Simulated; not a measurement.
# YHO (triplet): B2PLYP, RPA-PBE over vertical spin and charge gaps, def2-TZVPP

How well do these functionals follow the top wave-function level for YHO (triplet) over vertical spin and charge gaps?

Method: def2-TZVPP, all electrons in the functionals, frozen cores in the correlation of double hybrids and RPA; program: unnamed code, Gaussian basis.

Plan: B2PLYP, RPA-PBE, at charge 0, triplet; charge 0, singlet; charge 0, quintet; charge 1, doublet; charge 1, quartet.

12 further runs of the same task are left out: 6 for a known fault of the program, 6 set aside as unsound or not needed.

## (1) The system

The geometry is a PBE0/def2-TZVP stationary point (not a proven minimum). No spin-orbit coupling is included. Elements past krypton take def2 core potentials.

3 atoms, charge 0, spin multiplicity 3.

Atoms are counted from 1 here; the program's logs count them from 0.

Bond lengths: Y1–O2 1.980 Å, O2–H3 0.953 Å. Angles: Y1–O2–H3 180.0°.

No dispersion term is added.

The geometry shown and the zero of energy belong to the point charge 0, triplet. The yardstick, UCCSD(T), and other wave-function levels (R restricted, U unrestricted, valence and pair active spaces) come from earlier runs.

## (2) B2PLYP, charge 0, triplet

in.yaml reads:

```yaml
crystal:
  periodic: [false, false, false]
  atoms:
    - {symbol: Y, position_ang: [0.000000, 0.000000, 1.637658]}
    - {symbol: O, position_ang: [0.000000, 0.000000, -0.342501]}
    - {symbol: H, position_ang: [0.000000, 0.000000, -1.295157]}
basis:
  gaussian: {orbitals: def2-TZVPP}
magnetization: {spin_polarized: true, initial_magnetization: 2}
hamiltonian: {xc: {name: B2PLYP}}
correlation: {electrons: outside_noble_gas}
```

Started as:

```console
$ dft run in.yaml --threads 2 --pin off --events-out ev --progress --plain --max-ram 24576MiB --backend cuda --devices 0, --max-vram 18GiB
```

Output:

```text
Functional definition: B2PLYP
  name "B2PLYP"
  cite "Grimme, J. Chem. Phys. 124, 034108 (2006) doi:10.1063/1.2148954"
  cite "Becke, Phys. Rev. A 38, 3098 (1988) doi:10.1103/PhysRevA.38.3098"
  cite "Lee, Yang & Parr, Phys. Rev. B 37, 785 (1988) doi:10.1103/PhysRevB.37.785"
  parameter a = 0.53
  parameter c = 0.27
  exchange = (1 - a)*b88_x + a*exact_x
  correlation = (1 - c)*lyp_c + c*(mp2_os + mp2_ss)
662 factors; integrals over basis functions are off by at most 1.3e-3 eV
mean field evaluation 1: about -3093.0747 eV, gradient 4.0e1 eV
mean field evaluation 2: about -3093.1083 eV, gradient 4.0e1 eV
mean field evaluation 4: about -3098.7958 eV, gradient 4.0e0 eV
mean field evaluation 8: about -3098.9136 eV, gradient 1.6e-1 eV
mean field evaluation 16: about -3098.9142 eV, gradient 6.8e-4 eV
mean field evaluation 32: about -3098.6821 eV, gradient 2.9e0 eV
mean field evaluation 64: about -3090.9201 eV, gradient 1.6e1 eV
mean field -3098.91418885 eV, -113.8829959209 hartree, gradient 5.9e-6 eV, S^2 2.001587; 8 other end points of the search recorded, 0 dependent functions left out
5 core orbitals not correlated: weight in the atoms' cores, before any rotation towards them, 0.799 or more for the frozen orbitals, at most 0.190 for the correlated occupied ones
reference -3098.91431083 eV, -113.8830004033 hartree; 6, 4 occupied and 90, 92 virtual orbitals, 662 factors
second order -9.31302915 eV of doubles, -0.00000000 eV of singles
Total energy: -3101.42882870 eV, -113.9754072306 hartree
```

It took 9.5 s on 1 × H100 (card shared with other runs) with 2 threads of AMD EPYC 7R13, shared host; peak host memory 0.79 GiB.

From the report: ⟨S²⟩ of the determinant 2.002 (pure triplet: 2.00).

## (3) B2PLYP, charge 0, singlet

in.yaml: that of step 2 with these lines changed.

```diff
@@ -8,3 +8,3 @@
   gaussian: {orbitals: def2-TZVPP}
-magnetization: {spin_polarized: true, initial_magnetization: 2}
+magnetization: {spin_polarized: true, initial_magnetization: 0}
 hamiltonian: {xc: {name: B2PLYP}}
```

Started as:

```console
$ dft run in.yaml --threads 1 --pin off --events-out ev --progress --plain --max-ram 4096MiB --backend cpu
```

Output:

```text
Functional definition: B2PLYP
  name "B2PLYP"
  cite "Grimme, J. Chem. Phys. 124, 034108 (2006) doi:10.1063/1.2148954"
  cite "Becke, Phys. Rev. A 38, 3098 (1988) doi:10.1103/PhysRevA.38.3098"
  cite "Lee, Yang & Parr, Phys. Rev. B 37, 785 (1988) doi:10.1103/PhysRevB.37.785"
  parameter a = 0.53
  parameter c = 0.27
  exchange = (1 - a)*b88_x + a*exact_x
  correlation = (1 - c)*lyp_c + c*(mp2_os + mp2_ss)
662 factors; integrals over basis functions are off by at most 1.3e-3 eV
mean field evaluation 1: about -3093.5353 eV, gradient 4.1e1 eV
mean field evaluation 2: about -3093.5667 eV, gradient 4.1e1 eV
mean field evaluation 4: about -3099.5638 eV, gradient 3.9e0 eV
mean field evaluation 8: about -3099.6838 eV, gradient 1.6e-1 eV
mean field evaluation 16: about -3099.6847 eV, gradient 1.3e-4 eV
mean field evaluation 32: about -3099.5922 eV, gradient 8.0e-1 eV
mean field evaluation 64: about -3099.1749 eV, gradient 2.3e0 eV
mean field evaluation 96: about -3093.5679 eV, gradient 7.1e-1 eV
mean field -3099.68472852 eV, -113.9113127313 hartree, gradient 3.0e-6 eV, S^2 0.000000; 6 other end points of the search recorded, 0 dependent functions left out
5 core orbitals not correlated: weight in the atoms' cores, before any rotation towards them, 0.876 or more for the frozen orbitals, at most 0.115 for the correlated occupied ones
reference -3099.68484497 eV, -113.9113170109 hartree; 5, 5 occupied and 91, 91 virtual orbitals, 662 factors
second order -10.10457422 eV of doubles, -0.00000000 eV of singles
Total energy: -3102.41308001 eV, -114.0115777994 hartree
```

Wall time 13 s (1 thread of AMD EPYC 7R13, shared host); peak memory 0.27 GiB.

From the report: ⟨S²⟩ of the determinant 0.000 (pure singlet: 0.00).

From charge 0, triplet: -95.0 kJ/mol.

## (4) B2PLYP, charge 0, quintet

in.yaml: that of step 3 with these lines changed.

```diff
@@ -8,3 +8,3 @@
   gaussian: {orbitals: def2-TZVPP}
-magnetization: {spin_polarized: true, initial_magnetization: 0}
+magnetization: {spin_polarized: true, initial_magnetization: 4}
 hamiltonian: {xc: {name: B2PLYP}}
```

Started as:

```console
$ dft run in.yaml --threads 2 --pin off --events-out ev --progress --plain --max-ram 24576MiB --backend cuda --devices 0, --max-vram 18GiB
```

Output:

```text
Functional definition: B2PLYP
  name "B2PLYP"
  cite "Grimme, J. Chem. Phys. 124, 034108 (2006) doi:10.1063/1.2148954"
  cite "Becke, Phys. Rev. A 38, 3098 (1988) doi:10.1103/PhysRevA.38.3098"
  cite "Lee, Yang & Parr, Phys. Rev. B 37, 785 (1988) doi:10.1103/PhysRevB.37.785"
  parameter a = 0.53
  parameter c = 0.27
  exchange = (1 - a)*b88_x + a*exact_x
  correlation = (1 - c)*lyp_c + c*(mp2_os + mp2_ss)
662 factors; integrals over basis functions are off by at most 1.3e-3 eV
mean field evaluation 1: about -3090.3470 eV, gradient 1.7e1 eV
mean field evaluation 2: about -3090.4102 eV, gradient 1.7e1 eV
mean field evaluation 4: about -3091.9975 eV, gradient 2.1e0 eV
mean field evaluation 8: about -3092.2601 eV, gradient 8.7e-1 eV
mean field evaluation 16: about -3092.4019 eV, gradient 4.8e-1 eV
mean field evaluation 32: about -3092.4135 eV, gradient 2.7e0 eV
mean field evaluation 64: about -3092.4873 eV, gradient 1.7e-9 eV
mean field evaluation 96: about -3092.4584 eV, gradient 2.1e-1 eV
mean field evaluation 128: about -3092.4871 eV, gradient 7.5e-2 eV
mean field evaluation 160: about -3092.4858 eV, gradient 8.1e-2 eV
mean field evaluation 192: about -3092.4305 eV, gradient 4.4e0 eV
mean field evaluation 224: about -3092.4844 eV, gradient 1.1e-1 eV
mean field evaluation 256: about -3092.4871 eV, gradient 7.6e-2 eV
mean field evaluation 288: about -3092.4749 eV, gradient 1.5e-6 eV
mean field -3092.48728614 eV, -113.6468116023 hartree, gradient 1.7e-9 eV, S^2 6.004502; 14 other end points of the search recorded, 0 dependent functions left out
5 core orbitals not correlated, not the lowest: weight in the atoms' cores, before any rotation towards them, 0.697 or more for the frozen orbitals, at most 0.270 for the correlated occupied ones
reference -3092.48741693 eV, -113.6468164088 hartree; 7, 3 occupied and 89, 93 virtual orbitals, 662 factors
second order -6.94025149 eV of doubles, -0.00000000 eV of singles
Total energy: -3094.36128483 eV, -113.7156797840 hartree
```

Run time: 25 s. Hardware: 1 × H100 (card shared with other runs) with 2 threads of AMD EPYC 7R13, shared host; peak host memory 0.79 GiB.

From the report: ⟨S²⟩ of the determinant 6.005 (pure quintet: 6.00).

From charge 0, triplet: +681.9 kJ/mol.

## (5) B2PLYP, charge 1, doublet

in.yaml: that of step 4 with these lines changed.

```diff
@@ -8,3 +8,4 @@
   gaussian: {orbitals: def2-TZVPP}
-magnetization: {spin_polarized: true, initial_magnetization: 4}
+total_charge: 1
+magnetization: {spin_polarized: true, initial_magnetization: 1}
 hamiltonian: {xc: {name: B2PLYP}}
```

The command is unchanged.

Output:

```text
Functional definition: B2PLYP
  name "B2PLYP"
  cite "Grimme, J. Chem. Phys. 124, 034108 (2006) doi:10.1063/1.2148954"
  cite "Becke, Phys. Rev. A 38, 3098 (1988) doi:10.1103/PhysRevA.38.3098"
  cite "Lee, Yang & Parr, Phys. Rev. B 37, 785 (1988) doi:10.1103/PhysRevB.37.785"
  parameter a = 0.53
  parameter c = 0.27
  exchange = (1 - a)*b88_x + a*exact_x
  correlation = (1 - c)*lyp_c + c*(mp2_os + mp2_ss)
662 factors; integrals over basis functions are off by at most 1.3e-3 eV
mean field evaluation 1: about -3072.1846 eV, gradient 7.8e1 eV
mean field evaluation 2: about -3072.2668 eV, gradient 7.8e1 eV
mean field evaluation 4: about -3089.8919 eV, gradient 2.4e1 eV
mean field evaluation 8: about -3093.8011 eV, gradient 5.0e-1 eV
mean field evaluation 16: about -3093.8041 eV, gradient 1.4e-2 eV
mean field evaluation 32: about -3093.8042 eV, gradient 8.1e-6 eV
mean field evaluation 64: about -3004.2333 eV, gradient 5.2e1 eV
mean field -3093.80417963 eV, -113.6952065458 hartree, gradient 6.2e-6 eV, S^2 0.750453; 6 other end points of the search recorded, 0 dependent functions left out
5 core orbitals not correlated: weight in the atoms' cores, before any rotation towards them, 0.914 or more for the frozen orbitals, at most 0.078 for the correlated occupied ones
reference -3093.80430364 eV, -113.6952111028 hartree; 5, 4 occupied and 91, 92 virtual orbitals, 662 factors
second order -9.37754043 eV of doubles, -0.00000000 eV of singles
Total energy: -3096.33623955 eV, -113.7882580315 hartree
```

Wall time 9.5 s (1 × H100 (card shared with other runs) with 2 threads of AMD EPYC 7R13, shared host); peak host memory 0.79 GiB.

From the report: ⟨S²⟩ of the determinant 0.750 (pure doublet: 0.75).

From charge 0, triplet: +491.4 kJ/mol.

## (6) B2PLYP, charge 1, quartet

in.yaml: that of step 5 with these lines changed.

```diff
@@ -9,3 +9,3 @@
 total_charge: 1
-magnetization: {spin_polarized: true, initial_magnetization: 1}
+magnetization: {spin_polarized: true, initial_magnetization: 3}
 hamiltonian: {xc: {name: B2PLYP}}
```

Launched as before.

Output:

```text
Functional definition: B2PLYP
  name "B2PLYP"
  cite "Grimme, J. Chem. Phys. 124, 034108 (2006) doi:10.1063/1.2148954"
  cite "Becke, Phys. Rev. A 38, 3098 (1988) doi:10.1103/PhysRevA.38.3098"
  cite "Lee, Yang & Parr, Phys. Rev. B 37, 785 (1988) doi:10.1103/PhysRevB.37.785"
  parameter a = 0.53
  parameter c = 0.27
  exchange = (1 - a)*b88_x + a*exact_x
  correlation = (1 - c)*lyp_c + c*(mp2_os + mp2_ss)
662 factors; integrals over basis functions are off by at most 1.3e-3 eV
mean field evaluation 1: about -3074.6827 eV, gradient 5.2e1 eV
mean field evaluation 2: about -3074.7792 eV, gradient 5.1e1 eV
mean field evaluation 4: about -3088.3416 eV, gradient 8.5e0 eV
mean field evaluation 8: about -3088.8232 eV, gradient 7.2e-1 eV
mean field evaluation 16: about -3088.8277 eV, gradient 4.2e-3 eV
mean field evaluation 32: about -3088.8278 eV, gradient 1.3e-1 eV
mean field evaluation 64: about -3088.8275 eV, gradient 1.3e-1 eV
mean field evaluation 96: about -3088.8252 eV, gradient 4.3e-1 eV
mean field evaluation 128: about -3088.5270 eV, gradient 3.5e0 eV
mean field -3088.82889326 eV, -113.5123681439 hartree, gradient 5.5e-9 eV, S^2 3.754730; 10 other end points of the search recorded, 0 dependent functions left out
5 core orbitals not correlated, not the lowest: weight in the atoms' cores, before any rotation towards them, 0.520 or more for the frozen orbitals, at most 0.456 for the correlated occupied ones
reference -3088.82902416 eV, -113.5123729542 hartree; 6, 3 occupied and 90, 93 virtual orbitals, 662 factors
second order -6.59107110 eV of doubles, -0.00000000 eV of singles
Total energy: -3090.60861335 eV, -113.5777716510 hartree
```

Wall time 12 s (1 × H100 (card shared with other runs) with 2 threads of AMD EPYC 7R13, shared host); peak host memory 0.79 GiB.

From the report: ⟨S²⟩ of the determinant 3.755 (pure quartet: 3.75).

From charge 0, triplet: +1044.0 kJ/mol.

[end of part 1 of 2]
